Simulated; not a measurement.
# InP: what a guessed cell relaxes into

The task: take a trial cell of InP to zero force and stress.

Program: an electronic-structure code. Level of theory: DFT PBE, scalar-relativistic, plane waves, PAW. These are calculated values, not measurements.

2 further runs of the same task are left out: 1 that didn't finish, 1 set aside as unsound or not needed.

### 1 The structure to begin with

It takes space group Pmm2 (No. 25, orthorhombic). Conventional cell: a = 4.175 Å, b = 14.000 Å, c = 5.904 Å, α = 90.00°, β = 90.00°, γ = 90.00°. In (site symmetry mm2) is surrounded by 2 P at 2.56 Å. Around P (site symmetry mm2) lie 2 In at 2.56 Å.

Structure file:

```cif
data_structure
_symmetry_space_group_name_H-M 'P 1'
_symmetry_Int_Tables_number 1
_cell_length_a 4.1747
_cell_length_b 5.9040
_cell_length_c 14.0000
_cell_angle_alpha 90.000
_cell_angle_beta 90.000
_cell_angle_gamma 90.000
_cell_volume 345.06
loop_
_atom_site_label
_atom_site_type_symbol
_atom_site_fract_x
_atom_site_fract_y
_atom_site_fract_z
_atom_site_occupancy
In1 In 0.50000 0.50010 0.50000 1
P1 P 0.00000 0.75010 0.50000 1
```

A structure generator made this guess: thin slice cut from a crystal along (101). Its size is a rough estimate.

It is a sheet, periodic along a and b, with vacuum along c; volumes and pressures of the box carry no meaning, and space groups named for it are those of the box.

### 2 Probe: one point on a coarse mesh

Input file input.yaml:

```yaml
crystal:
  lattice:
    - [4.174725, 0.0, 0.0]
    - [0.0, 5.903953, 0.0]
    - [0.0, 0.0, 14.0]
  atoms:
    - { symbol: In, position: [0.5, 0.5001, 0.5] }
    - { symbol: P, position: [0.0, 0.7501, 0.5] }
  periodic: [true, true, false]
basis:
  ecutwfc: 420
kpoints:
  mp_grid: { grid: [4, 4, 1] }
hamiltonian:
  xc: pbe
scf:
  occupations: { method: gaussian, width: 0.1 }
  lower_state_search: "off"
output:
  forces: true
  stress: true
  eigenvalues: true
```

Run with:

```console
dft run input.yaml --threads 1 --pin off --max-ram 2560MiB --backend cpu --events-out ev --progress --plain --runs-dir out
```

What it wrote (excerpt; [...] marks lines left out):

```text
Warning: crystal.periodic: the lattice vector that does not repeat stood 0.000° off the slab's normal, 14.000 Å along it as the deck builds it. The run solves the slab on a vector along the normal, 23.800 Å long, with every atom where it was (on the deck's vector they left 14.00 Å outside [...]
Warning: RAYON_NUM_THREADS=1 ignored (pool sized by the plan → 1); use --threads N
[...]
Pseudopotentials: kind: paw
Pseudopotential: In, paw, valence charge 13, recommended cutoff 420 eV (normal), In.paw
Pseudopotential: P, paw, valence charge 5, recommended cutoff 420 eV (normal), P.paw
Functional definition: PBE
[...]
Crystal: 2 atoms, lattice volume = 586.608 Å³
Basis set: ecut = 420 eV, 11373 PW (Γ), exchange–correlation on 60×80×320 points (8 copies of the dense FFT grid, shifted against one another)
[...]
SCF iter   7: F=-6351.492823 eV  HF=-6351.492823 eV  |F-HF|=5.05e-8  |Δ(HF+E_count)|=   2.90e-7  Δρ=1.15e-6  dr2=1.86e-8  ethr=5.56e-10  ⟨swp⟩=10.6  Hψ=715  notcnv=0
[...]
SCF converged after 7 iterations
Free energy (F): -6351.492823 eV
[...]
E sigma→0 (E₀):  -6351.482465 eV
Entropy (-TS):   -0.020717 eV (-10.358 meV/atom)
Fermi energy:    -4.834234 eV
[...]
--- Forces (eV/Å), atoms counted from 1 ---
  atom   1  In     0.00000000     1.23023558     0.00000000
  atom   2  P     -0.00000000    -1.23027303     0.00000000
[...]
--- 2D stress c σ (N/m, compression-positive) ---
       -0.926004      -0.000000       0.000000
       -0.000000      -1.579389       0.000000
        0.000000       0.000000       0.000000
  P = ½ c Tr σ = -1.2527 N/m
--- Band table (eV; the first three rows and the last of 9) ---
  k-point 0: bands = ["-19.2084", "-19.1605", "-19.1454", "-19.1064", "-19.0428", "-14.2863", "-8.0324", "-5.7975", "-5.5992", "-4.5762", "-1.5379", "-1.5373", "-0.5793"]
[...]
```

Wall time 7.3 s (1 thread of Intel Xeon at 2.70GHz, shared host); peak memory 0.54 GiB.

From the probe: largest force 1.23 eV/Å, gap on this mesh 0.02 eV. A guess like this is first relaxed loosely on the coarse mesh.

### 3 A loose first relaxation

Changes to input.yaml since step 2:

```diff
@@ -22 +22,6 @@
   eigenvalues: true
+relax:
+  adjacent_minimum: "off"
+  f_tol: 0.04
+  max_steps: 70
+  cell: { stress_2d_tol: 0.16 }
```

Run with:

```console
dft run input.yaml --threads 1 --pin off --max-ram 2560MiB --backend cpu --events-out ev --progress --plain --runs-dir out
```

What it wrote:

```text
Warning: crystal.periodic: the lattice vector that does not repeat stood 0.000° off the slab's normal, 14.000 Å along it as the deck builds it. The run solves the slab on a vector along the normal, 23.800 Å long, with every atom where it was (on the deck's vector they left 14.00 Å outside them, and the widest stretch free of ions among them is 0.00 Å). A fractional position that the run reports is one of the run's cell, which starts as this one, and not of the deck's: it goes into a deck with that cell's vectors. The slab on that cell runs as it stands in a deck that lists each atom with its symbol and moment, types crystal.periodic and leaves out crystal.checkpoint, crystal.saddle_side, crystal.structure_sha256, crystal.space_group, crystal.setting, crystal.reduce_to_primitive, crystal.supercell, crystal.defects and each atom's wyckoff. Where those keys changed the vectors of the plane, lay the indices of each lattice_plane and lattice_line anew on these rows. Along the normal they count this vector already. An outside_sphere can name other atoms there (type this run's as sites). In the order of the run's atom list the slab is: crystal.lattice: [[4.174725, 0.0, 0.0], [0.0, 5.903953, 0.0], [0.0, 0.0, 23.8]]; position: [0.5, 0.5001, 0.29411764705882354]; position: [0.0, 0.7501000000000001, 0.29411764705882354];
Warning: RAYON_NUM_THREADS=1 ignored (pool sized by the plan → 1); use --threads N
crystal.periodic: the lattice vector that does not repeat stood 0.000° off the slab's normal, 14.000 Å along it as the deck builds it. The run solves the slab on a vector along the normal, 23.800 Å long, with every atom where it was (on the deck's vector they left 14.00 Å outside them, and the widest stretch free of ions among them is 0.00 Å). A fractional position that the run reports is one of the run's cell, which starts as this one, and not of the deck's: it goes into a deck with that cell's vectors. The slab on that cell runs as it stands in a deck that lists each atom with its symbol and moment, types crystal.periodic and leaves out crystal.checkpoint, crystal.saddle_side, crystal.structure_sha256, crystal.space_group, crystal.setting, crystal.reduce_to_primitive, crystal.supercell, crystal.defects and each atom's wyckoff. Where those keys changed the vectors of the plane, lay the indices of each lattice_plane and lattice_line anew on these rows. Along the normal they count this vector already. An outside_sphere can name other atoms there (type this run's as sites). In the order of the run's atom list the slab is: crystal.lattice: [[4.174725, 0.0, 0.0], [0.0, 5.903953, 0.0], [0.0, 0.0, 23.8]]; position: [0.5, 0.5001, 0.29411764705882354]; position: [0.0, 0.7501000000000001, 0.29411764705882354];
Engine: dft, x86_64-unknown-linux-gnu
[... 4 set-up lines as earlier in the session ...]
  parameter kappa = 0.804
  parameter beta = 0.06672455060314922
  exchange = pbe_x(kappa = kappa, mu = beta*pi^2/3)
  correlation = pbe_c(beta = beta)
Crystal: 2 atoms, lattice volume = 586.608 Å³
Basis set: ecut = 420 eV, 11373 PW (Γ), exchange–correlation on 60×80×320 points (8 copies of the dense FFT grid, shifted against one another)
Bands: 13, of which v1, the nominal top of the filled ones, is band 9 counted from 1 (8 counted from 0)
Symmetry: 4 space group operations
Space group: Pmm2 (ITA 25), of the structure as read, at distance tolerance 8.4e-5 Å
k-points: 9 of 16 (time reversal used)
Non-local potential: In, projectors of the file, l = 0: 2, l = 1: 2, l = 2: 2, l = 3: 2
Non-local potential: P, projectors of the file, l = 0: 2, l = 1: 2, l = 2: 2
PAW form: soft (Blöchl's): semilocal exchange-correlation on the pseudo side does not see the compensation charge
PAW one-centre angular grid: In, 590 points (default); XC on 64 Gauss nodes
PAW one-centre angular grid: P, 110 points (default); XC on 64 Gauss nodes
Initial density: superposition of atomic densities (neutral atoms: chi_scale 0, normalization atom), corrected by the library's trained network
Initial wavefunctions: pseudopotential atomic-orbital guess
Functional: x = pbe(κ = 0.804, μ = 0.2195149727645171), c = pbe(β = 0.06672455060314922)
SCF iter   1: F=—  HF=-6351.491086 eV  |F-HF|=—  |Δ(HF+E_count)|=         —  Δρ=7.67e-4  dr2=8.06e-3  ethr=1.77e-3  ⟨swp⟩=8.7  Hψ=925  notcnv=0
preconditioner: auto → LDOS  [metal: Δε(μ)=0.015 eV  Ē_g=6.888 eV  σ=0.100 eV  W_gap=0.09  n_scr=30 (ndim 8)  ℏωp=4.3 eV  f_vac=0.794  D(μ)=4.12/eV (n_scr^D=14)  β→1.0]
SCF iter   2: F=—  HF=-6351.493319 eV  |F-HF|=—  |Δ(HF+E_count)|=   2.23e-3  Δρ=5.98e-4  dr2=3.21e-3  ethr=4.48e-5  ⟨swp⟩=2.9  Hψ=327  notcnv=0
SCF iter   3: F=—  HF=-6351.492746 eV  |F-HF|=—  |Δ(HF+E_count)|=   5.73e-4  Δρ=1.18e-4  dr2=2.33e-4  ethr=1.78e-5  ⟨swp⟩=2.9  Hψ=205  notcnv=0
SCF iter   4: F=—  HF=-6351.492830 eV  |F-HF|=—  |Δ(HF+E_count)|=   8.45e-5  Δρ=6.89e-5  dr2=3.50e-5  ethr=1.30e-6  ⟨swp⟩=2.3  Hψ=208  notcnv=0
SCF iter   5: F=—  HF=-6351.492821 eV  |F-HF|=—  |Δ(HF+E_count)|=   8.85e-6  Δρ=1.84e-5  dr2=3.22e-6  ethr=1.95e-7  ⟨swp⟩=2.0  Hψ=193  notcnv=0
SCF iter   6: F=—  HF=-6351.492823 eV  |F-HF|=—  |Δ(HF+E_count)|=   1.36e-6  Δρ=3.80e-6  dr2=1.69e-7  ethr=1.79e-8  ⟨swp⟩=2.7  Hψ=227  notcnv=0
SCF iter   7: F=-6351.492823 eV  HF=-6351.492823 eV  |F-HF|=5.05e-8  |Δ(HF+E_count)|=   2.90e-7  Δρ=1.15e-6  dr2=1.86e-8  ethr=5.56e-10  ⟨swp⟩=10.6  Hψ=715  notcnv=0
SCF 1 converged in 7 iterations: F = -6351.492823 eV  dr2 = 1.86e-8
relax step   1: F+E_penalty+E_count = -6351.49282309 eV  Δ(F+E_penalty+E_count) = +0.000e0 eV  max|allowed force component| = 1.230e0 eV/Å  Δτ_max = 0.0000 Å  P = -1.253 N/m  Ω = 586.608 Å³  fix = [c, alpha, beta]  reactions: c +0.000 N/m  (7 SCF iters, dr2 threshold 1.00e-7 eV, accepted)
[... from here on, the SCF cycles and remarks between the steps are left out ...]
relax step   2: F+E_penalty+E_count = -6351.72704105 eV  Δ(F+E_penalty+E_count) = -2.342e-1 eV  max|allowed force component| = 3.493e-4 eV/Å  Δτ_max = 0.1796 Å  P = +0.136 N/m  Ω = 590.612 Å³  energy of the carried Pulay correction = -7.031e-5 eV  fix = [c, alpha, beta]  reactions: c +0.000 N/m  (8 SCF iters, dr2 threshold 2.00e-7 eV, accepted)
relax step   3: F+E_penalty+E_count = -6351.73160603 eV  Δ(F+E_penalty+E_count) = -4.565e-3 eV  max|allowed force component| = 4.572e-3 eV/Å  Δτ_max = 0.0087 Å  P = +0.025 N/m  Ω = 592.907 Å³  energy of the carried Pulay correction = -1.104e-4 eV  fix = [c, alpha, beta]  reactions: c +0.000 N/m  (5 SCF iters, dr2 threshold 2.00e-7 eV, accepted)
relax step   4: F+E_penalty+E_count = -6351.73879291 eV  Δ(F+E_penalty+E_count) = -7.187e-3 eV  max|allowed force component| = 1.477e-2 eV/Å  Δτ_max = 0.0146 Å  P = -0.038 N/m  Ω = 578.945 Å³  energy of the carried Pulay correction = +1.359e-4 eV  fix = [c, alpha, beta]  reactions: c +0.000 N/m  (6 SCF iters, dr2 threshold 9.59e-8 eV, accepted)
relax step   5: F+E_penalty+E_count = -6351.74058498 eV  Δ(F+E_penalty+E_count) = -1.792e-3 eV  max|allowed force component| = 7.002e-3 eV/Å  Δτ_max = 0.0002 Å  P = -0.128 N/m  Ω = 577.662 Å³  energy of the carried Pulay correction = +1.588e-4 eV  fix = [c, alpha, beta]  reactions: c +0.000 N/m  (5 SCF iters, dr2 threshold 7.16e-8 eV, accepted)
relax step   6: F+E_penalty+E_count = -6351.74432308 eV  Δ(F+E_penalty+E_count) = -3.738e-3 eV  max|allowed force component| = 9.211e-4 eV/Å  Δτ_max = 0.0078 Å  P = -0.252 N/m  Ω = 570.415 Å³  energy of the carried Pulay correction = +2.893e-4 eV  fix = [c, alpha, beta]  reactions: c +0.000 N/m  (6 SCF iters, dr2 threshold 7.71e-8 eV, accepted)
relax step   7: F+E_penalty+E_count = -6351.76032574 eV  Δ(F+E_penalty+E_count) = -1.600e-2 eV  max|allowed force component| = 3.028e-2 eV/Å  Δτ_max = 0.0341 Å  P = -0.479 N/m  Ω = 544.218 Å³  energy of the carried Pulay correction = +7.750e-4 eV  fix = [c, alpha, beta]  reactions: c +0.000 N/m  (6 SCF iters, dr2 threshold 2.00e-7 eV, accepted)
relax step   8: F+E_penalty+E_count = -6351.79061979 eV  Δ(F+E_penalty+E_count) = -3.029e-2 eV  max|allowed force component| = 6.389e-2 eV/Å  Δτ_max = 0.0439 Å  P = -0.667 N/m  Ω = 515.392 Å³  energy of the carried Pulay correction = +1.336e-3 eV  fix = [c, alpha, beta]  reactions: c -0.000 N/m  (6 SCF iters, dr2 threshold 2.00e-7 eV, accepted)
relax step   9: F+E_penalty+E_count = -6351.83537144 eV  Δ(F+E_penalty+E_count) = -4.475e-2 eV  max|allowed force component| = 7.699e-2 eV/Å  Δτ_max = 0.0519 Å  P = -0.792 N/m  Ω = 484.545 Å³  energy of the carried Pulay correction = +1.970e-3 eV  fix = [c, alpha, beta]  reactions: c -0.000 N/m  (6 SCF iters, dr2 threshold 2.00e-7 eV, accepted)
relax step  10: F+E_penalty+E_count = -6351.90469329 eV  Δ(F+E_penalty+E_count) = -6.932e-2 eV  max|allowed force component| = 1.248e-1 eV/Å  Δτ_max = 0.0785 Å  P = -0.683 N/m  Ω = 448.327 Å³  energy of the carried Pulay correction = +2.763e-3 eV  fix = [c, alpha, beta]  reactions: c -0.000 N/m  (6 SCF iters, dr2 threshold 2.00e-7 eV, accepted)
relax step  11: F+E_penalty+E_count = -6351.94972642 eV  Δ(F+E_penalty+E_count) = -4.503e-2 eV  max|allowed force component| = 2.767e-1 eV/Å  Δτ_max = 0.0552 Å  P = -0.510 N/m  Ω = 418.547 Å³  energy of the carried Pulay correction = +3.458e-3 eV  fix = [c, alpha, beta]  reactions: c -0.000 N/m  (6 SCF iters, dr2 threshold 2.00e-7 eV, accepted)
relax step  12: F+E_penalty+E_count = -6352.03034357 eV  Δ(F+E_penalty+E_count) = -8.062e-2 eV  max|allowed force component| = 5.346e-1 eV/Å  Δτ_max = 0.1213 Å  P = -0.243 N/m  Ω = 382.131 Å³  energy of the carried Pulay correction = +4.366e-3 eV  fix = [c, alpha, beta]  reactions: c -0.000 N/m  (7 SCF iters, dr2 threshold 2.00e-7 eV, accepted)
relax step  13: F+E_penalty+E_count = -6352.27148345 eV  Δ(F+E_penalty+E_count) = -2.411e-1 eV  max|allowed force component| = 1.097e0 eV/Å  Δτ_max = 0.1330 Å  P = +0.246 N/m  Ω = 347.778 Å³  energy of the carried Pulay correction = +5.287e-3 eV  fix = [c, alpha, beta]  reactions: c +0.000 N/m  (6 SCF iters, dr2 threshold 2.00e-7 eV, accepted)
relax step  14: F+E_penalty+E_count = -6352.38505954 eV  Δ(F+E_penalty+E_count) = -1.136e-1 eV  max|allowed force component| = 8.541e-1 eV/Å  Δτ_max = 0.1420 Å  P = +2.440 N/m  Ω = 318.336 Å³  energy of the carried Pulay correction = +6.129e-3 eV  fix = [c, alpha, beta]  reactions: c +0.000 N/m  (6 SCF iters, dr2 threshold 2.00e-7 eV, accepted)
relax step  15: F+E_penalty+E_count = -6352.54543833 eV  Δ(F+E_penalty+E_count) = -1.604e-1 eV  max|allowed force component| = 1.914e-1 eV/Å  Δτ_max = 0.2000 Å  P = -0.171 N/m  Ω = 332.991 Å³  energy of the carried Pulay correction = +5.703e-3 eV  fix = [c, alpha, beta]  reactions: c +0.000 N/m  (7 SCF iters, dr2 threshold 2.00e-7 eV, accepted)
relax step  16: F+E_penalty+E_count = -6352.55107665 eV  Δ(F+E_penalty+E_count) = -5.638e-3 eV  max|allowed force component| = 1.124e-1 eV/Å  Δτ_max = 0.0233 Å  P = -0.300 N/m  Ω = 334.120 Å³  energy of the carried Pulay correction = +5.671e-3 eV  fix = [c, alpha, beta]  reactions: c -0.000 N/m  (5 SCF iters, dr2 threshold 2.00e-7 eV, accepted)
relax step  17: F+E_penalty+E_count = -6352.55471155 eV  Δ(F+E_penalty+E_count) = -3.635e-3 eV  max|allowed force component| = 2.301e-3 eV/Å  Δτ_max = 0.0205 Å  P = +0.026 N/m  Ω = 331.032 Å³  energy of the carried Pulay correction = +5.759e-3 eV  fix = [c, alpha, beta]  reactions: c -0.000 N/m  (5 SCF iters, dr2 threshold 2.00e-7 eV, accepted)
relax step  18: F+E_penalty+E_count = -6352.55504388 eV  Δ(F+E_penalty+E_count) = -3.323e-4 eV  max|allowed force component| = 1.873e-2 eV/Å  Δτ_max = 0.0041 Å  P = +0.213 N/m  Ω = 329.395 Å³  energy of the carried Pulay correction = +5.807e-3 eV  fix = [c, alpha, beta]  reactions: c +0.000 N/m  (5 SCF iters, dr2 threshold 8.11e-8 eV, accepted)
relax step  19: F+E_penalty+E_count = -6352.55587028 eV  Δ(F+E_penalty+E_count) = -8.264e-4 eV  max|allowed force component| = 6.273e-4 eV/Å  Δτ_max = 0.0035 Å  P = +0.013 N/m  Ω = 331.002 Å³  energy of the carried Pulay correction = +5.760e-3 eV  fix = [c, alpha, beta]  reactions: c -0.000 N/m  (6 SCF iters, dr2 threshold 2.00e-7 eV, accepted)
relax step  20: F+E_penalty+E_count = -6352.55410025 eV  Δ(F+E_penalty+E_count) = +1.770e-3 eV  max|allowed force component| = 6.336e-4 eV/Å  Δτ_max = 0.0000 Å  P = +0.008 N/m  Ω = 331.002 Å³  fix = [c, alpha, beta]  reactions: c -0.000 N/m  stress off target by 5.12e-2 N/m on what of the cell is left free  SCF on the basis re-selected at this cell (its energy is not comparable with the rows above)  (5 SCF iters)
basis re-selected at this cell: Δ(F+E_penalty+E_count) = +1.770e-3 eV, ΔP = -0.005 N/m vs the last step (what re-selecting the basis moved, of the pressure what is left beyond the Pulay correction that the steps carried, after the strain that the cell walked since its last selection, with what the two solves' SCF thresholds leave and, on support functions, any second-order correction that the steps lacked; it is no measure of the basis error at this ecutwfc). The dense FFT grid was sized anew with the basis: this SCF ran on 27×24×160 points, the steps before it on 30×40×160, so part of this shift can come from that change (see relax.cell in the input reference). This SCF's stress stands 5.12e-2 N/m from its target on what of the cell is left free (relax.cell.stress_2d_tol is 1.60e-1 N/m) and its largest allowed force component is 6.34e-4 eV/Å (relax.f_tol is 4.00e-2 eV/Å): within both
SCF converged after 5 iterations
Free energy (F): -6352.554100 eV
Harris-Foulkes:  -6352.554100 eV  (|F-HF|=8.48e-10)
Internal energy: -6352.547617 eV  (E = F + TS)
E sigma→0 (E₀):  -6352.550859 eV
Entropy (-TS):   -0.006483 eV (-3.242 meV/atom)
Fermi energy:    -4.682763 eV
--- Per-component energies (eV) ---
  E_band       = -267.123950
  E_kinetic    = 309.585734
  E_local      = -12428.238303  (includes V_loc(G=0)·N_el)
  E_nonlocal   = 400.920294
  E_hartree    = 5958.732909
  E_xc         = -275.408296
  E_vxc        = -158.033113  (∫ρ·V_xc dr)
  E_paw        = -4722.981797  (= ΣΔE_a)
  E_vpaw       = -308.824024  (= ΣTr[D̂ρ^β])
  E_aug_tail   = 0.000028  (compensation charges beyond the density's cutoff)
  E_ewald      = 4404.841813
  E_smearing   = -0.006483  (= −TS)
  E_closure    = -0.000000  (closes the sum)
  Σ components = -6352.554100   (vs F -6352.554100, Δ=0.00e0)
--- Forces (eV/Å), atoms counted from 1 ---
  atom   1  In    -0.00000000     0.00063381     0.00000000
  atom   2  P      0.00000000    -0.00063338     0.00000000
  max |Σ_I F_I| component: 4.23e-7 eV/Å
--- 2D stress c σ (N/m, compression-positive) ---
        0.051160       0.000000      -0.000000
        0.000000      -0.034474       0.000000
       -0.000000       0.000000      -0.000000
  P = ½ c Tr σ = 0.0083 N/m
--- Band table (eV; the first three rows and the last of 9) ---
  k-point 0: bands = ["-19.5707", "-19.3805", "-19.3067", "-19.2881", "-19.2574", "-15.7190", "-7.0929", "-7.0222", "-5.5511", "-5.0706", "-1.0454 (-1.0459°)", "-0.6183", "0.3613"]
  k-point 1: bands = ["-19.4607", "-19.3872", "-19.3314", "-19.3094", "-19.2518", "-15.2030", "-8.6560", "-6.3891", "-6.1439", "-3.6073", "-1.0605 (-1.0605°)", "-0.3279", "0.7010"]
  k-point 2: bands = ["-19.4651", "-19.3869", "-19.3739", "-19.2462", "-19.2061", "-14.3232", "-10.8171", "-5.1037", "-4.6474", "-2.8902", "-2.1192", "-1.3898", "-0.9432"]
  k-point 8: bands = ["-19.6780", "-19.3662", "-19.3232", "-19.2718", "-19.1412", "-12.8624", "-9.0060", "-8.9952", "-7.9654", "-4.7167", "-1.2006", "0.9791", "1.0004"]
  ° read free of the cell's end (the report's vacuum.weakly_bound_levels)
--- Relaxed structure (19 steps of the walk, 19 accepted, 1 SCFs on fresh bases) ---
  F+E_penalty+E_count = -6352.55410025 eV   max|allowed force component| = 6.336e-4 eV/Å   (the final SCF, on the basis selected at the relaxed cell)
  cell:  # Å, volume = 331.0020 Å³
    - [3.984085115727888, -3.159133021476844e-16, 1.3498565522886306e-129]
    - [-4.467688980602861e-16, 3.4908008658189487, 1.3102912401023647e-128]
    - [7.69549753444105e-129, 5.282042644044808e-128, 23.8]
  atoms:
    - { symbol: In, position: [0.49999999999999994, 0.37507906956202874, 0.2941176470588235] }
    - { symbol: P, position: [2.9444164434193047e-17, 0.8751209304379712, 0.2941176470588235] }
```

It took 2.9 min on 1 thread of Intel Xeon at 2.70GHz, shared host; peak memory 0.59 GiB.

Relaxation path:

```
step  energy from step 1 (eV/cell)  largest force component (eV/Å)  area (Å²)
   1                        0.0000                          1.2303     24.647
   2                       -0.2342                          0.0003     24.816
   3                       -0.2388                          0.0046     24.912
   4                       -0.2460                          0.0148     24.325
   5                       -0.2478                          0.0070     24.272
   6                       -0.2515                          0.0009     23.967
   7                       -0.2675                          0.0303     22.866
   8                       -0.2978                          0.0639     21.655
   9                       -0.3425                          0.0770     20.359
  10                       -0.4119                          0.1248     18.837
  11                       -0.4569                          0.2767     17.586
  12                       -0.5375                          0.5346     16.056
  13                       -0.7787                          1.0972     14.613
  14                       -0.8922                          0.8541     13.375
  15                       -1.0526                          0.1914     13.991
  16                       -1.0583                          0.1124     14.039
  17                       -1.0619                          0.0023     13.909
  18                       -1.0622                          0.0187     13.840
  19                       -1.0630                          0.0006     13.908
  20                       -1.0613                          0.0006     13.908
```

Step 1 is the start. The plane-wave basis is chosen anew at step 20, where the geometry repeats and the energy can jump. The program itself set the box along c to 23.8 Å, to cut off the images.

```
                                               before          after
                                 a (Å)          4.175          3.984
                                 b (Å)          5.904          3.491
                                 γ (°)           90.0           90.0
                        area (Å²/atom)          12.32           6.95
thickness between outermost nuclei (Å)           0.00           0.00
                 shortest distance (Å)          2.556          2.648
                           layer group  pm2m (No. 27)  pmmm (No. 37)
```

(Continued in part 2 of 4.)
